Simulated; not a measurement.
# As₂H (quartet): from Hartree-Fock to the top rungs at distance As1–As2 = 3.082 Å, cc-pVDZ

Aim: climb from Hartree-Fock through coupled cluster and multireference methods for As₂H (quartet) at one geometry and basis, and see what each rung misses.

Method: cc-pVDZ, core rule «outside noble gas», up to 28 orbitals frozen; program: unnamed code, Gaussian basis.

Plan: UHF; CCSD(T) on ROHF; CCSD(T) on UHF; BCCD(T) on ROHF; CISD; CCSDT(Q) on ROHF; CASSCF and MRCISD+Q, 5 electrons in 5 orbitals; CASSCF and NEVPT2, 5 electrons in 5 orbitals; CASSCF and MRCISD+Q, 11 electrons in 9 orbitals; CASSCF and NEVPT2, 11 electrons in 9 orbitals.

47 further runs of the same task are left out: 43 that didn't finish, 4 set aside as unsound or not needed.

## (1) The system

The geometry derives from a PBE0/def2-TZVP stationary point (not a proven minimum). One bond is set to the value named and the two fragments are kept rigid. No spin-orbit coupling is included. The filled d shell of As may be among the frozen orbitals whatever the setting's name suggests; the logs give the count.

3 atoms, charge 0, spin multiplicity 4.

Atoms are counted from 1 here; the program's logs count them from 0.

Bond lengths: As1–H3 1.530 Å.

In the tables R marks a restricted open-shell determinant and U an unrestricted one; 'pair' is the active space of 5 electrons in 5 orbitals; 'valence' is the active space of 11 electrons in 9 orbitals; energies count from the table's Hartree-Fock row.

## (2) UHF

Contents of in.yaml:

```yaml
crystal:
  periodic: [false, false, false]
  atoms:
    - {symbol: As, position_ang: [0.000000, -0.528880, 0.999911]}
    - {symbol: As, position_ang: [0.000000, -0.469709, -2.081521]}
    - {symbol: H, position_ang: [0.000000, 0.998590, 1.081611]}
basis:
  gaussian: {orbitals: cc-pVDZ}
magnetization: {spin_polarized: true, initial_magnetization: 3}
hamiltonian: {xc: hf}
output: {orbitals: {seedname: orbitals}}
```

On the command line:

```console
$ dft run in.yaml --threads 1 --pin off --events-out ev --progress --plain --max-ram 2393MiB
```

Output:

```text
Functional definition: HF
  name "HF"
  cite "Fock, Z. Phys. 61, 126 (1930) doi:10.1007/BF01340294"
  parent pbe
  exchange = exact_x
  correlation = 0
704 factors; integrals over basis functions are off by at most 1.3e-3 eV
mean field evaluation 1: about -121603.7026 eV, gradient 6.5e0 eV
mean field evaluation 2: about -121603.7038 eV, gradient 6.5e0 eV
mean field evaluation 4: about -121604.2680 eV, gradient 7.8e-1 eV
mean field evaluation 8: about -121604.2580 eV, gradient 2.2e-1 eV
mean field evaluation 16: about -121603.5313 eV, gradient 6.5e0 eV
mean field evaluation 32: about -121603.1953 eV, gradient 2.0e-1 eV
mean field evaluation 64: about -121604.0319 eV, gradient 7.2e-1 eV
mean field evaluation 96: about -121604.4224 eV, gradient 9.4e-6 eV
mean field evaluation 128: about -121603.4865 eV, gradient 2.5e0 eV
mean field -121604.66878619 eV, -4468.8891512876 hartree, gradient 2.5e-5 eV, S^2 4.362000; 9 other end points of the search recorded, 0 dependent functions left out
reference -121604.66878619 eV, -4468.8891512876 hartree; 35, 32 occupied and 24, 27 virtual orbitals, 704 factors
Total energy: -121604.66878619 eV, -4468.8891512876 hartree
```

Wall time 27 s (1 thread of AMD EPYC, shared host).

From the report: ⟨S²⟩ of the determinant 4.362 (pure quartet: 3.75). The determinant is far from a pure spin state, so its energy mixes those of several spin states (harmless only where they are near-degenerate, as at dissociation).

## (3) CCSD(T) on ROHF

in.yaml: that of step 2 with these lines changed.

```diff
@@ -8,4 +8,3 @@
   gaussian: {orbitals: cc-pVDZ}
-magnetization: {spin_polarized: true, initial_magnetization: 3}
-hamiltonian: {xc: hf}
-output: {orbitals: {seedname: orbitals}}
+magnetization: {spin_polarized: false, initial_magnetization: 3}
+correlation: {method: ccsd_t, electrons: outside_noble_gas}
```

Same command.

Output, shortened:

```text
Functional definition: HF
  name "HF"
  cite "Fock, Z. Phys. 61, 126 (1930) doi:10.1007/BF01340294"
  parent pbe
[...]
704 factors; integrals over basis functions are off by at most 1.3e-3 eV
[...]
mean field -121604.04827300 eV, -4468.8663478482 hartree, gradient 2.9e-6 eV, S^2 3.750000; 8 other end points of the search recorded, 0 dependent functions left out
[...]
determinant -121604.04827300 eV, -4468.8663478482 hartree, with singles and doubles -121609.62317751 eV, -4469.0712218104 hartree
determinant -121602.49761246 eV, -4468.8093621247 hartree, with singles and doubles -121607.59803886 eV, -4468.9967993375 hartree
determinant -121602.23574211 eV, -4468.7997385667 hartree, with singles and doubles -121608.06945373 eV, -4469.0141235145 hartree
determinant -121601.87464094 eV, -4468.7864683435 hartree, with singles and doubles -121607.05091352 eV, -4468.9766928523 hartree
[...]
determinant -121604.00817912 eV, -4468.8648744254 hartree, with singles and doubles -121609.62184570 eV, -4469.0711728673 hartree
determinant -121604.00817912 eV, -4468.8648744254 hartree, with singles and doubles -121609.62738525 eV, -4469.0713764417 hartree
determinant -121604.04827300 eV, -4468.8663478482 hartree, with singles and doubles -121609.62872767 eV, -4469.0714257749 hartree
unrestricted determinant -121604.66878619 eV, -4468.8891512876 hartree, S^2 4.3620
28 core orbitals not correlated: weight in the atoms' cores, before any rotation towards them, 1.000 or more for the frozen orbitals, at most 0.000 for the correlated occupied ones
reference -121604.04827300 eV, -4468.8663478482 hartree; 7, 4 occupied and 24, 27 virtual orbitals, 704 factors
second order -4.36374955 eV of doubles, -0.12790154 eV of singles
cycle   1  -5.58045342 eV  change    1.3e-6 eV  update   1.7e-6
perturbative correction -0.24266861 eV, -0.0089179071 hartree
Total energy: -121609.87139503 eV, -4469.0803436360 hartree
```

It took 64 s on 1 thread of AMD EPYC, shared host.

From the report: correlation -5.8231 eV; T1 0.030; largest double amplitude 0.18.

## (4) CCSD(T) on UHF

in.yaml: that of step 3 with these lines changed.

```diff
@@ -8,3 +8,3 @@
   gaussian: {orbitals: cc-pVDZ}
-magnetization: {spin_polarized: false, initial_magnetization: 3}
+magnetization: {spin_polarized: true, initial_magnetization: 3}
 correlation: {method: ccsd_t, electrons: outside_noble_gas}
```

Same command.

Output, shortened:

```text
Functional definition: HF
  name "HF"
  cite "Fock, Z. Phys. 61, 126 (1930) doi:10.1007/BF01340294"
  parent pbe
[...]
704 factors; integrals over basis functions are off by at most 1.3e-3 eV
[...]
mean field -121604.66878619 eV, -4468.8891512876 hartree, gradient 1.3e-6 eV, S^2 4.362001; 23 other end points of the search recorded, 0 dependent functions left out
determinant -121604.66878619 eV, -4468.8891512876 hartree, with singles and doubles -121609.62103198 eV, -4469.0711429636 hartree
determinant -121604.42235011 eV, -4468.8800949286 hartree, with singles and doubles -121609.50196470 eV, -4469.0667673216 hartree
determinant -121603.66090378 eV, -4468.8521122922 hartree, with singles and doubles -121608.36898893 eV, -4469.0251312300 hartree
determinant -121603.26982777 eV, -4468.8377405137 hartree, with singles and doubles -121608.01155072 eV, -4469.0119956182 hartree
[...]
determinant -121604.42235011 eV, -4468.8800949286 hartree, with singles and doubles -121609.53365876 eV, -4469.0679320571 hartree
determinant -121604.25551348 eV, -4468.8739637955 hartree, with singles and doubles -121609.62496950 eV, -4469.0712876647 hartree
determinant -121604.25551348 eV, -4468.8739637955 hartree, with singles and doubles -121609.63109591 eV, -4469.0715128063 hartree
28 core orbitals not correlated: weight in the atoms' cores, before any rotation towards them, 1.000 or more for the frozen orbitals, at most 0.000 for the correlated occupied ones
reference -121604.66878619 eV, -4468.8891512876 hartree; 7, 4 occupied and 24, 27 virtual orbitals, 704 factors
second order -3.75985735 eV of doubles, -0.00000000 eV of singles
cycle   1  -4.96415650 eV  change    3.3e-6 eV  update   3.6e-6
cycle   2  -4.96414957 eV  change    6.9e-6 eV  update   3.0e-6
perturbative correction -0.19807395 eV, -0.0072790835 hartree
Total energy: -121609.83100971 eV, -4469.0788595030 hartree
```

It took 93 s on 1 thread of AMD EPYC, shared host.

From the report: ⟨S²⟩ of the determinant 4.362 (pure quartet: 3.75); correlation -5.1622 eV; T1 0.053; largest double amplitude 0.20. The determinant is far from a pure spin state, so its energy mixes those of several spin states (harmless only where they are near-degenerate, as at dissociation).

## (5) BCCD(T) on ROHF

in.yaml: that of step 4 with these lines changed.

```diff
@@ -8,3 +8,3 @@
   gaussian: {orbitals: cc-pVDZ}
-magnetization: {spin_polarized: true, initial_magnetization: 3}
-correlation: {method: ccsd_t, electrons: outside_noble_gas}
+magnetization: {spin_polarized: false, initial_magnetization: 3}
+correlation: {method: bccd_t, electrons: outside_noble_gas}
```

The command is unchanged.

Output, shortened:

```text
Functional definition: HF
  name "HF"
  cite "Fock, Z. Phys. 61, 126 (1930) doi:10.1007/BF01340294"
  parent pbe
[...]
704 factors; integrals over basis functions are off by at most 1.3e-3 eV
[...]
mean field -121604.04827300 eV, -4468.8663478482 hartree, gradient 2.9e-6 eV, S^2 3.750000; 8 other end points of the search recorded, 0 dependent functions left out
[...]
determinant -121604.04827300 eV, -4468.8663478482 hartree, with singles and doubles -121609.62317751 eV, -4469.0712218104 hartree
determinant -121602.49761246 eV, -4468.8093621247 hartree, with singles and doubles -121607.59803886 eV, -4468.9967993375 hartree
determinant -121602.23574211 eV, -4468.7997385667 hartree, with singles and doubles -121608.06945373 eV, -4469.0141235145 hartree
determinant -121601.87464094 eV, -4468.7864683435 hartree, with singles and doubles -121607.05091352 eV, -4468.9766928523 hartree
[...]
determinant -121604.00817912 eV, -4468.8648744254 hartree, with singles and doubles -121609.62184570 eV, -4469.0711728673 hartree
determinant -121604.00817912 eV, -4468.8648744254 hartree, with singles and doubles -121609.62738525 eV, -4469.0713764417 hartree
determinant -121604.04827300 eV, -4468.8663478482 hartree, with singles and doubles -121609.62872767 eV, -4469.0714257749 hartree
unrestricted determinant -121604.66878619 eV, -4468.8891512876 hartree, S^2 4.3620
28 core orbitals not correlated: weight in the atoms' cores, before any rotation towards them, 1.000 or more for the frozen orbitals, at most 0.000 for the correlated occupied ones
reference -121604.04827300 eV, -4468.8663478482 hartree; 7, 4 occupied and 24, 27 virtual orbitals, 704 factors
second order -4.36374955 eV of doubles, -0.12790154 eV of singles
cycle   1  -5.58784072 eV  change   -7.4e-3 eV  update   1.1e-2
[...]
cycle  15  -5.58549595 eV  change   -3.7e-6 eV  update   3.6e-6
perturbative correction -0.23052648 eV, -0.0084716917 hartree
Total energy: -121609.86429543 eV, -4469.0800827303 hartree
```

Wall time 61 s (1 thread of AMD EPYC, shared host).

From the report: correlation -5.8160 eV; largest double amplitude 0.20.

## (6) CISD

in.yaml: that of step 5 with these lines changed.

```diff
@@ -9,2 +9,2 @@
 magnetization: {spin_polarized: false, initial_magnetization: 3}
-correlation: {method: bccd_t, electrons: outside_noble_gas}
+correlation: {active_space: {ras: {orbitals: [4, 3, 24], electrons: 11, max_holes: 2, max_particles: 2}, fixed_orbitals: true}}
```

Launched as before.

Output:

```text
Functional definition: HF
  name "HF"
  cite "Fock, Z. Phys. 61, 126 (1930) doi:10.1007/BF01340294"
  parent pbe
  exchange = exact_x
  correlation = 0
704 factors; integrals over basis functions are off by at most 1.3e-3 eV
mean field evaluation 1: about -121603.6221 eV, gradient 6.9e0 eV
mean field evaluation 2: about -121603.6231 eV, gradient 6.8e0 eV
mean field evaluation 4: about -121604.0435 eV, gradient 8.2e-1 eV
mean field evaluation 8: about -121604.0483 eV, gradient 8.2e-5 eV
mean field evaluation 16: about -121603.1519 eV, gradient 4.3e0 eV
mean field evaluation 32: about -121603.2581 eV, gradient 4.6e0 eV
mean field -121604.04827300 eV, -4468.8663478482 hartree, gradient 2.9e-6 eV, S^2 3.750000; 3 other end points of the search recorded, 0 dependent functions left out
reference -121604.04827300 eV, -4468.8663478482 hartree; 35, 32 occupied and 24, 27 virtual orbitals, 704 factors
state -121609.14381843 eV, -4469.0536056890 hartree
Total energy: -121609.14381843 eV, -4469.0536056890 hartree
```

Run time: 15 s. Hardware: 1 thread of AMD EPYC, shared host.

From the report: 63,151 determinants.

(Continued in part 2 of 2.)
